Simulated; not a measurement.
**Na2S: squeezing one contact**

Aim: change the length of one contact in Na2S (Na1–S3) by moving its two atoms, all else held, and follow energy and force. The runs shown use LAPW and crystal datasets. Companion runs by PAW are cited. Its runs: the reference run (LAPW); shortest bond scaled by 1 (crystal datasets); shortest bond scaled by 1.1 (LAPW); shortest bond scaled by 0.82 (LAPW); shortest bond scaled by 0.64 (LAPW); shortest bond scaled by 0.58 (LAPW and crystal datasets).

Method: DFT r²SCAN, with the methods named in each step.

1 further run of the same task is left out (it didn't finish).

### Step 1. The starting structure

It takes space group Fm-3m (No. 225, cubic). The conventional cell has a = 6.498 Å, b = 6.498 Å, c = 6.498 Å, α = 90.00°, β = 90.00°, γ = 90.00°. Na (site symmetry -43m) has 4 S at 2.81 Å as nearest neighbours. Around S (site symmetry m-3m) lie 8 Na at 2.81 Å.

Coordinates:

```cif
data_structure
_symmetry_space_group_name_H-M 'P 1'
_symmetry_Int_Tables_number 1
_cell_length_a 4.5950
_cell_length_b 4.5950
_cell_length_c 4.5950
_cell_angle_alpha 60.000
_cell_angle_beta 60.000
_cell_angle_gamma 60.000
_cell_volume 68.60
loop_
_atom_site_label
_atom_site_type_symbol
_atom_site_fract_x
_atom_site_fract_y
_atom_site_fract_z
_atom_site_occupancy
Na1 Na 0.25000 0.25000 0.25000 1
Na2 Na 0.75000 0.75000 0.75000 1
S1 S 0.00000 0.00000 0.00000 1
```

Atoms are numbered in the order of the input: Na1, Na2, S3.

### Step 2. The bond as given, LAPW

Contents of input.yaml:

```yaml
crystal:
  lattice:
    - [0.0, 3.2491544893, 3.2491544893]
    - [3.2491544893, 0.0, 3.2491544893]
    - [3.2491544893, 3.2491544893, 0.0]
  atoms:
    - { symbol: Na, position: [0.25, 0.25, 0.25] }
    - { symbol: Na, position: [0.75, 0.75, 0.75] }
    - { symbol: S, position: [0.0, 0.0, 0.0] }
kpoints:
  mp_grid: { grid: [6, 6, 6] }
scf:
  occupations: { method: fermi_dirac, width: 0.03 }
hamiltonian:
  xc: r2scan
  pseudopotentials: { kind: all_electron, lapw: { basis_error: 0.001 } }
output:
  forces: true
  stress: true
  eigenvalues: true
  populations: true
```

Started as:

```sh
$ dft run input.yaml --threads 1 --pin off --max-ram 3072MiB --backend cpu --events-out ev --progress --plain --runs-dir out
```

Log, cut to the lines that bear on the results:

```text
Na: projections on atomic orbitals take those of the free atom 1s2 2s2 2p6 3s1, of charge +0.00 (hamiltonian.pseudopotentials.projection_atoms)
S: projections on atomic orbitals take those of the free atom 1s2 2s2 2p6 3s2 3p4, of charge +0.00 (hamiltonian.pseudopotentials.projection_atoms)
LAPW: plane waves up to 6.473 Å⁻¹, error target 1.0e-3 eV per atom; small_component_spin mean_spin; Na in spheres of 1.421 Å, 9 of its electrons in bands, Dirac shells []; S in spheres of 1.392 Å, 14 of its electrons in bands, Dirac shells []
[...]
Pseudopotentials: kind: all_electron
Pseudopotential: Na, LAPW, valence charge 9, Koelling and Harmon's equation, gaussian nucleus
Pseudopotential: S, LAPW, valence charge 14, Koelling and Harmon's equation, gaussian nucleus
Functional definition: r2SCAN
[...]
Crystal: 3 atoms, lattice volume = 68.603 Å³
Basis set: ecut = 159.627737063963 eV, 331 PW (Γ), exchange–correlation at level 3
Bands: 20, of which v1, the nominal top of the filled ones, is band 16 counted from 1 (15 counted from 0)
Symmetry: 48 space group operations
Space group: Fm-3m (ITA 225), of the structure as read, at distance tolerance 4.1e-5 Å
k-points: 16 of 216
[...]
SCF iter   1: F=—  HF=-19715.769378 eV  |F-HF|=—  |Δ(HF+E_count)|=         —  Δρ=3.36e-2  dr2=2.09e0  dr2_τ=1.75e-1  ethr=6.51e-3  ⟨swp⟩=2.0  Hψ=2071  notcnv=0
[...]
the basis was enlarged: its passes take 722.2 KiB over the memory plan, 1 of 1 planned eigensolver slots
[...]
SCF iter   7: F=-19715.144331 eV  HF=-19715.144331 eV  |F-HF|=2.26e-10  |Δ(HF+E_count)|=   1.16e-6  Δρ=2.32e-6  dr2=2.63e-9  dr2_τ=3.76e-9  ethr=1.23e-9  ⟨swp⟩=3.0  Hψ=945  notcnv=0
[...]
SCF converged after 7 iterations
Free energy (F): -19715.144331 eV
[...]
E sigma→0 (E₀):  -19715.144331 eV
Fermi energy:    3.524816 eV
[...]
--- Forces (eV/Å), atoms counted from 1 ---
  atom   1  Na     0.00000000    -0.00000000     0.00000000
  atom   2  Na     0.00000000    -0.00000000     0.00000000
  atom   3  S     -0.00000000     0.00000000    -0.00000000
[...]
--- Stress (GPa, compression-positive) ---
        0.167042       0.000000       0.000000
        0.000000       0.167042      -0.000000
        0.000000      -0.000000       0.167042
  P = ⅓ Tr σ = 0.1670 GPa (1.670 kbar)
--- Band table (eV; the first three rows and the last of 16) ---
  k-point 0: bands = ["-205.4014", "-148.0920", "-148.0920", "-148.0920", "-50.6294", "-50.6179", "-21.0745", "-21.0745", "-21.0745", "-21.0216", "-21.0216", "-21.0216", "-8.6658", "1.9321", "1.9321", "1.9321", "5.0417", "10.3791", "10.3791", "10.3791"]
[...]
--- Löwdin populations: 3 sites ---
  site symbol       q [e]
     0     Na     10.3532
     1     Na     10.3532
     2      S     17.2074
  spilling = 0.002266 (of n_electrons = 38.000000)
```

It took 2.7 s on 1 thread of Intel Xeon 6975P-C (Granite Rapids), shared host; peak memory 0.34 GiB.

Read from it: pressure 0.17 GPa; gap on the k mesh 3.11 eV.

### Step 3. Shortest bond scaled by 1, crystal datasets

input.yaml: that of step 2 with these lines changed.

```diff
@@ -15,3 +15,3 @@
   xc: r2scan
-  pseudopotentials: { kind: all_electron, lapw: { basis_error: 0.001 } }
+  pseudopotentials: { kind: all_electron, datasets: crystal }
 output:
@@ -20,2 +20,2 @@
   eigenvalues: true
-  populations: true
+  efg: { contact_densities: true }
```

Started as:

```sh
$ dft run input.yaml --threads 1 --pin off --max-ram 3072MiB --backend cpu --events-out ev --progress --plain --runs-dir out
```

Log:

```text
hamiltonian.pseudopotentials.datasets: crystal makes datasets for this crystal and solves the spheres of its atoms anew in each pass: cutoff 180.0 eV, the density's 1260.0 eV; for an error of 0.50 meV an atom under PBE, 1.5 meV for the cell; an energy difference from a run of another recipe may be off by several times the error for the cell, under r2SCAN by more, where some 0.1 meV an atom stays at smaller errors; Na in spheres of 1.376 Å, 9 of its electrons in bands; S in spheres of 1.376 Å, 6 of its electrons in bands
Engine: dft
[... 1 set-up line as earlier in the session ...]
Pseudopotential: Na, paw, valence charge 9, recommended cutoff 180 eV (normal), Koelling and Harmon's equation, gaussian nucleus
Pseudopotential: S, paw, valence charge 6, recommended cutoff 180 eV (normal), Koelling and Harmon's equation, gaussian nucleus
[... 1 set-up line as earlier in the session ...]
  parameter k0 = 0.174
  parameter k1 = 0.065
  parameter a1 = 4.9479
  exchange = r2scan_x(k0 = k0, k1 = k1, a1 = a1)
  correlation = r2scan_c
Crystal: 3 atoms, lattice volume = 68.603 Å³
Basis set: ecut = 180 eV, 339 PW (Γ), exchange–correlation on 81×81×81 points (27 copies of the dense FFT grid, shifted against one another)
Bands: 16, of which v1, the nominal top of the filled ones, is band 12 counted from 1 (11 counted from 0)
[... 2 set-up lines as earlier in the session ...]
k-points: 16 of 216
Non-local potential: Na, projectors of the file, l = 0: 2, l = 1: 3
Non-local potential: S, projectors of the file, l = 0: 1, l = 1: 1, l = 2: 2
PAW form: soft (Blöchl's): semilocal exchange-correlation on the pseudo side does not see the compensation charge
PAW one-centre angular grid: Na, 302 points (default); XC on its mesh's 2019 points in the sphere
PAW one-centre angular grid: S, 302 points (default); XC on its mesh's 1989 points in the sphere
Initial density: superposition of atomic densities (neutral atoms: chi_scale 0, normalization atom)
Initial wavefunctions: pseudopotential atomic-orbital guess
Functional: x = r2scan, c = r2scan; τ floored in thin density (d = 2e-4 eV/Å³)
iter 1 solved again at ethr=1.15e-2 eV; its pass at ethr=1.00e-1 eV (dr2=2.76e0 eV) is discarded
SCF iter   1: F=—  HF=-19715.717794 eV  |F-HF|=—  |Δ(HF+E_count)|=         —  Δρ=3.72e-2  dr2=2.66e0  dr2_τ=2.23e-2  ethr=1.15e-2  ⟨swp⟩=2.4  Hψ=1363  notcnv=0
preconditioner: auto → none  [insulator: Δε(μ)=3.994 eV  Ē_g=11.348 eV  σ=0.030 eV  W_gap=1.00  n_scr=14 (ndim 8)  ℏωp=12.7 eV  f_vac=0.000  D(μ)=0.00/eV (n_scr^D=0)  ε∞_Penn≈2.2]
iter 2 solved again at ethr=7.39e-4 eV; its pass at ethr=1.11e-2 eV (dr2=1.77e-1 eV) is discarded
SCF iter   2: F=—  HF=-19715.094281 eV  |F-HF|=—  |Δ(HF+E_count)|=   6.24e-1  Δρ=1.72e-2  dr2=1.78e-1  dr2_τ=1.62e-2  ethr=7.39e-4  ⟨swp⟩=2.7  Hψ=1275  notcnv=0  defer=1
SCF iter   3: F=—  HF=-19715.129184 eV  |F-HF|=—  |Δ(HF+E_count)|=   3.49e-2  Δρ=7.42e-3  dr2=3.63e-2  dr2_τ=3.16e-5  ethr=7.39e-4  ⟨swp⟩=3.0  Hψ=592  notcnv=0
SCF iter   4: F=—  HF=-19715.140926 eV  |F-HF|=—  |Δ(HF+E_count)|=   1.17e-2  Δρ=5.55e-4  dr2=3.20e-4  dr2_τ=1.30e-5  ethr=1.51e-4  ⟨swp⟩=3.5  Hψ=610  notcnv=0  defer=2
SCF iter   5: F=—  HF=-19715.145250 eV  |F-HF|=—  |Δ(HF+E_count)|=   4.32e-3  Δρ=2.04e-4  dr2=8.69e-6  dr2_τ=6.98e-6  ethr=1.33e-6  ⟨swp⟩=2.0  Hψ=1279  notcnv=0
SCF iter   6: F=—  HF=-19715.145119 eV  |F-HF|=—  |Δ(HF+E_count)|=   1.31e-4  Δρ=2.96e-4  dr2=5.96e-5  dr2_τ=1.77e-6  ethr=3.62e-8  ⟨swp⟩=4.0  Hψ=745  notcnv=0
SCF iter   7: F=—  HF=-19715.145085 eV  |F-HF|=—  |Δ(HF+E_count)|=   3.45e-5  Δρ=6.26e-5  dr2=3.73e-6  dr2_τ=1.23e-7  ethr=3.62e-8  ⟨swp⟩=3.0  Hψ=640  notcnv=0
SCF iter   8: F=—  HF=-19715.145084 eV  |F-HF|=—  |Δ(HF+E_count)|=   8.45e-7  Δρ=2.77e-5  dr2=7.46e-7  dr2_τ=2.10e-8  ethr=1.55e-8  ⟨swp⟩=3.0  Hψ=615  notcnv=0
SCF iter   9: F=—  HF=-19715.145084 eV  |F-HF|=—  |Δ(HF+E_count)|=   4.75e-8  Δρ=2.71e-6  dr2=1.28e-8  dr2_τ=3.57e-11  ethr=3.11e-9  ⟨swp⟩=3.0  Hψ=511  notcnv=0
SCF iter  10: F=—  HF=-19715.145119 eV  |F-HF|=—  |Δ(HF+E_count)|=   3.54e-5  Δρ=1.15e-5  dr2=2.17e-8  dr2_τ=2.41e-8  ethr=5.33e-11  ⟨swp⟩=4.1  Hψ=777  notcnv=0
SCF iter  11: F=—  HF=-19715.145119 eV  |F-HF|=—  |Δ(HF+E_count)|=   1.50e-7  Δρ=7.03e-6  dr2=3.35e-8  dr2_τ=2.20e-9  ethr=5.33e-11  ⟨swp⟩=4.0  Hψ=728  notcnv=0
SCF iter  12: F=—  HF=-19715.145119 eV  |F-HF|=—  |Δ(HF+E_count)|=   2.00e-8  Δρ=1.67e-6  dr2=2.17e-9  dr2_τ=3.98e-11  ethr=5.33e-11  ⟨swp⟩=3.0  Hψ=608  notcnv=0
SCF iter  13: F=-19715.145119 eV  HF=-19715.145119 eV  |F-HF|=3.64e-12  |Δ(HF+E_count)|=  5.82e-11  Δρ=2.28e-7  dr2=4.78e-11  dr2_τ=1.26e-13  ethr=9.06e-12  ⟨swp⟩=3.0  Hψ=608  notcnv=0
SCF 1 converged in 13 iterations: F = -19715.145120 eV  dr2 = 4.78e-11
  Residual-converged pass: ⟨swp⟩=2.0  Hψ=288  notcnv=0  max |occ|·‖R‖ = 5.5e-6 eV (tolerance 6.5e-6 eV)  dr2=4.75e-11  dr2_τ=1.28e-13  dr2_onsite=4.15e-9  max |Δocc| = 0.0e0
SCF converged after 13 iterations
Free energy (F): -19715.145120 eV
Harris-Foulkes:  -19715.145120 eV  (|F-HF|=3.64e-12)
Internal energy: -19715.145120 eV  (E = F + TS)
E sigma→0 (E₀):  -19715.145120 eV
Past the cutoff: the bands carry plane waves up to 2.50 times it, of which those up to 1.5 times it add -0.000600 eV an atom, each by itself; the spheres take 0.000365 eV an atom off the energy for waves past 2.50 times it
Past the cutoffs: a stress includes 0.0033 GPa for waves and charges beyond them, in addition to the slope of what the spheres take
In the spheres:  the bands' charges fall short by 1.7e-6 e at most (sound up to 1e-3)
Fermi energy:    3.525015 eV
--- Per-component energies (eV) ---
  The terms above E_closure are by the made datasets' own strengths, without shells solved beside the bands.
--- Forces (eV/Å), atoms counted from 1 ---
  atom   1  Na    -0.00000000     0.00000000     0.00000000
  atom   2  Na     0.00000000     0.00000000     0.00000000
  atom   3  S     -0.00000000     0.00000000    -0.00000000
  max |Σ_I F_I| component: 1.50e-17 eV/Å
--- Stress (GPa, compression-positive) ---
        0.165327      -0.000000      -0.000000
       -0.000000       0.165327       0.000000
        0.000000      -0.000000       0.165327
  P = ⅓ Tr σ = 0.1653 GPa (1.653 kbar)
--- PAW observables at the nuclei: V_zz in 10²¹ V/m², potentials from the cell's mean, atoms counted from 1 ---
  atom   1  Na V_zz =    -0.000000   η = 0.0000   by run symmetry: forbidden
            electrostatic potential = -975.298036 V   contact ρ = 5894.966727 e/Å³
  atom   2  Na V_zz =    -0.000000   η = 0.0000   by run symmetry: forbidden
            electrostatic potential = -975.298036 V   contact ρ = 5894.966727 e/Å³
  atom   3  S  V_zz =    +0.000000   η = 0.0000   by run symmetry: forbidden
            electrostatic potential = -1629.955528 V   contact ρ = 19746.330727 e/Å³
--- Band table (eV; the first three rows and the last of 16) ---
  k-point 0: bands = ["-50.6293", "-50.6178", "-21.0745", "-21.0745", "-21.0745", "-21.0216", "-21.0216", "-21.0216", "-8.6658", "1.9320", "1.9320", "1.9320", "5.0422", "10.3795"]
  k-point 1: bands = ["-50.6285", "-50.6185", "-21.0723", "-21.0712", "-21.0712", "-21.0271", "-21.0253", "-21.0253", "-8.6034", "1.3695", "1.8977", "1.8977", "5.7938", "10.0408"]
  k-point 2: bands = ["-50.6263", "-50.6206", "-21.0660", "-21.0620", "-21.0620", "-21.0402", "-21.0355", "-21.0355", "-8.4741", "0.5887", "1.8322", "1.8322", "6.9565", "9.3624"]
  k-point 15: bands = ["-50.6244", "-50.6225", "-21.0991", "-21.0894", "-21.0683", "-21.0322", "-21.0125", "-21.0091", "-8.3248", "0.6837", "1.1755", "1.3704", "6.8065", "9.3515"]
```

It took 4.3 s on 1 thread of Intel Xeon 6975P-C (Granite Rapids), shared host; peak memory 0.51 GiB.

Result: pressure 0.17 GPa; gap on the k mesh 3.11 eV.

### Step 4. Shortest bond scaled by 1.1, LAPW

Contents of input.yaml:

```yaml
crystal:
  lattice:
    - [0.0, 3.2491544893, 3.2491544893]
    - [3.2491544893, 0.0, 3.2491544893]
    - [3.2491544893, 3.2491544893, 0.0]
  atoms:
    - { symbol: Na, position: [0.2625, 0.2625, 0.2625] }
    - { symbol: Na, position: [0.75, 0.75, 0.75] }
    - { symbol: S, position: [-0.0125, -0.0125, -0.0125] }
kpoints:
  mp_grid: { grid: [6, 6, 6] }
scf:
  occupations: { method: fermi_dirac, width: 0.03 }
hamiltonian:
  xc: r2scan
  pseudopotentials: { kind: all_electron, lapw: { basis_error: 0.001 } }
output:
  forces: true
  stress: true
  eigenvalues: true
  populations: true
```

Started as:

```sh
$ dft run input.yaml --threads 1 --pin off --max-ram 3072MiB --backend cpu --events-out ev --progress --plain --runs-dir out
```

Log, cut to the lines that bear on the results:

```text
Na: projections on atomic orbitals take those of the free atom 1s2 2s2 2p6 3s1, of charge +0.00 (hamiltonian.pseudopotentials.projection_atoms)
S: projections on atomic orbitals take those of the free atom 1s2 2s2 2p6 3s2 3p4, of charge +0.00 (hamiltonian.pseudopotentials.projection_atoms)
LAPW: plane waves up to 6.831 Å⁻¹, error target 1.0e-3 eV per atom; small_component_spin mean_spin; Na in spheres of 1.364 Å, 9 of its electrons in bands, Dirac shells []; S in spheres of 1.309 Å, 14 of its electrons in bands, Dirac shells []
[...]
[... 4 set-up lines as earlier in the session ...]
[...]
Crystal: 3 atoms, lattice volume = 68.603 Å³
[...]
SCF iter   7: F=-19715.072304 eV  HF=-19715.072304 eV  |F-HF|=5.03e-9  |Δ(HF+E_count)|=   1.03e-6  Δρ=3.00e-6  dr2=9.43e-9  dr2_τ=1.36e-9  ethr=6.57e-10  ⟨swp⟩=3.0  Hψ=1922  notcnv=0
[...]
SCF converged after 7 iterations
Free energy (F): -19715.072304 eV
[...]
E sigma→0 (E₀):  -19715.072304 eV
Fermi energy:    3.532282 eV
[...]
--- Forces (eV/Å), atoms counted from 1 ---
  atom   1  Na    -0.21818455    -0.21818455    -0.21818455
  atom   2  Na    -0.10728910    -0.10728910    -0.10728910
  atom   3  S      0.32550971     0.32550971     0.32550971
[...]
--- Stress (GPa, compression-positive) ---
        0.659317       0.026161       0.026161
        0.026161       0.659317       0.026161
        0.026161       0.026161       0.659317
  P = ⅓ Tr σ = 0.6593 GPa (6.593 kbar)
--- Band table (eV; the first three rows and the last of 32) ---
[... band rows left out ...]
[...]
--- Löwdin populations: 3 sites ---
  site symbol       q [e]
     0     Na     10.3512
     1     Na     10.3533
     2      S     17.2096
  spilling = 0.002261 (of n_electrons = 38.000000)
```

Run time: 6.3 s. Hardware: 1 thread of Intel Xeon 6975P-C (Granite Rapids), shared host; peak memory 0.33 GiB.

Read from it: pressure 0.66 GPa; gap on the k mesh 3.04 eV; largest force 0.564 eV/Å.

### Step 5. Shortest bond scaled by 0.82, LAPW

input.yaml: that of step 4 with these lines changed.

```diff
@@ -6,5 +6,5 @@
   atoms:
-    - { symbol: Na, position: [0.2625, 0.2625, 0.2625] }
+    - { symbol: Na, position: [0.2275, 0.2275, 0.2275] }
     - { symbol: Na, position: [0.75, 0.75, 0.75] }
-    - { symbol: S, position: [-0.0125, -0.0125, -0.0125] }
+    - { symbol: S, position: [0.0225, 0.0225, 0.0225] }
 kpoints:
```

Started as:

```sh
$ dft run input.yaml --threads 1 --pin off --max-ram 3072MiB --backend cpu --events-out ev --progress --plain --runs-dir out
```

Log, cut to the lines that bear on the results:

```text
Na: projections on atomic orbitals take those of the free atom 1s2 2s2 2p6 3s1, of charge +0.00 (hamiltonian.pseudopotentials.projection_atoms)
S: projections on atomic orbitals take those of the free atom 1s2 2s2 2p6 3s2 3p4, of charge +0.00 (hamiltonian.pseudopotentials.projection_atoms)
LAPW: plane waves up to 7.958 Å⁻¹, error target 1.0e-3 eV per atom; small_component_spin mean_spin; Na in spheres of 1.200 Å, 9 of its electrons in bands, Dirac shells []; S in spheres of 1.107 Å, 14 of its electrons in bands, Dirac shells []
[...]
[... 4 set-up lines as earlier in the session ...]
[...]
Crystal: 3 atoms, lattice volume = 68.603 Å³
[...]
SCF iter   7: F=-19714.669818 eV  HF=-19714.669818 eV  |F-HF|=1.72e-8  |Δ(HF+E_count)|=   1.04e-6  Δρ=3.63e-6  dr2=1.49e-8  dr2_τ=1.36e-8  ethr=9.04e-10  ⟨swp⟩=3.0  Hψ=1828  notcnv=0
[...]
SCF converged after 7 iterations
Free energy (F): -19714.669818 eV
[...]
E sigma→0 (E₀):  -19714.669818 eV
Fermi energy:    3.510058 eV
[...]
--- Forces (eV/Å), atoms counted from 1 ---
  atom   1  Na     1.41023668     1.41023668     1.41023668
  atom   2  Na     0.03309927     0.03309927     0.03309927
  atom   3  S     -1.44340866    -1.44340866    -1.44340866
[...]
--- Stress (GPa, compression-positive) ---
        3.156536       2.827559       2.827559
        2.827559       3.156536       2.827559
        2.827559       2.827559       3.156536
  P = ⅓ Tr σ = 3.1565 GPa (31.565 kbar)
--- Band table (eV; the first three rows and the last of 32) ---
[... band rows left out ...]
[...]
--- Löwdin populations: 3 sites ---
  site symbol       q [e]
     0     Na     10.3427
     1     Na     10.3538
     2      S     17.2176
  spilling = 0.002259 (of n_electrons = 38.000000)
```

It took 7.9 s on 1 thread of Intel Xeon 6975P-C (Granite Rapids), shared host; peak memory 0.34 GiB.

Read from it: pressure 3.16 GPa; gap on the k mesh 3.05 eV; largest force 2.500 eV/Å.

### Step 6. Shortest bond scaled by 0.64, LAPW

input.yaml: that of step 5 with these lines changed.

```diff
@@ -6,5 +6,5 @@
   atoms:
-    - { symbol: Na, position: [0.2275, 0.2275, 0.2275] }
+    - { symbol: Na, position: [0.205, 0.205, 0.205] }
     - { symbol: Na, position: [0.75, 0.75, 0.75] }
-    - { symbol: S, position: [0.0225, 0.0225, 0.0225] }
+    - { symbol: S, position: [0.045, 0.045, 0.045] }
 kpoints:
```

Started as:

```sh
$ dft run input.yaml --threads 1 --pin off --max-ram 3072MiB --backend cpu --events-out ev --progress --plain --runs-dir out
```

Log, cut to the lines that bear on the results:

```text
Na: projections on atomic orbitals take those of the free atom 1s2 2s2 2p6 3s1, of charge +0.00 (hamiltonian.pseudopotentials.projection_atoms)
S: projections on atomic orbitals take those of the free atom 1s2 2s2 2p6 3s2 3p4, of charge +0.00 (hamiltonian.pseudopotentials.projection_atoms)
LAPW: plane waves up to 10.864 Å⁻¹, error target 1.0e-3 eV per atom; small_component_spin mean_spin; Na in spheres of 0.918 Å, 9 of its electrons in bands, Dirac shells []; S in spheres of 0.883 Å, 14 of its electrons in bands, Dirac shells []
[...]
[... 4 set-up lines as earlier in the session ...]
[...]
Crystal: 3 atoms, lattice volume = 68.603 Å³
[...]
SCF iter   7: F=-19711.134401 eV  HF=-19711.134401 eV  |F-HF|=2.91e-8  |Δ(HF+E_count)|=   1.60e-6  Δρ=6.20e-6  dr2=3.05e-8  dr2_τ=7.31e-8  ethr=2.18e-9  ⟨swp⟩=3.0  Hψ=1826  notcnv=0
[...]
SCF converged after 7 iterations
Free energy (F): -19711.134401 eV
[...]
E sigma→0 (E₀):  -19711.134401 eV
Fermi energy:    3.710480 eV
[...]
--- Forces (eV/Å), atoms counted from 1 ---
  atom   1  Na     8.38587497     8.38587497     8.38587497
  atom   2  Na    -0.03687529    -0.03687529    -0.03687529
  atom   3  S     -8.34917356    -8.34917356    -8.34917356
[...]
--- Stress (GPa, compression-positive) ---
       19.341550      17.947683      17.947683
       17.947683      19.341550      17.947683
       17.947683      17.947683      19.341550
  P = ⅓ Tr σ = 19.3415 GPa (193.415 kbar)
--- Band table (eV; the first three rows and the last of 32) ---
[... band rows left out ...]
[...]
--- Löwdin populations: 3 sites ---
  site symbol       q [e]
     0     Na     10.3220
     1     Na     10.3509
     2      S     17.2316
  spilling = 0.002513 (of n_electrons = 38.000000)
```

It took 19 s on 1 thread of Intel Xeon 6975P-C (Granite Rapids), shared host; peak memory 0.45 GiB.

Read from it: pressure 19.34 GPa; gap on the k mesh 2.32 eV; largest force 14.525 eV/Å.

(Part 1 of 2 ends here.)
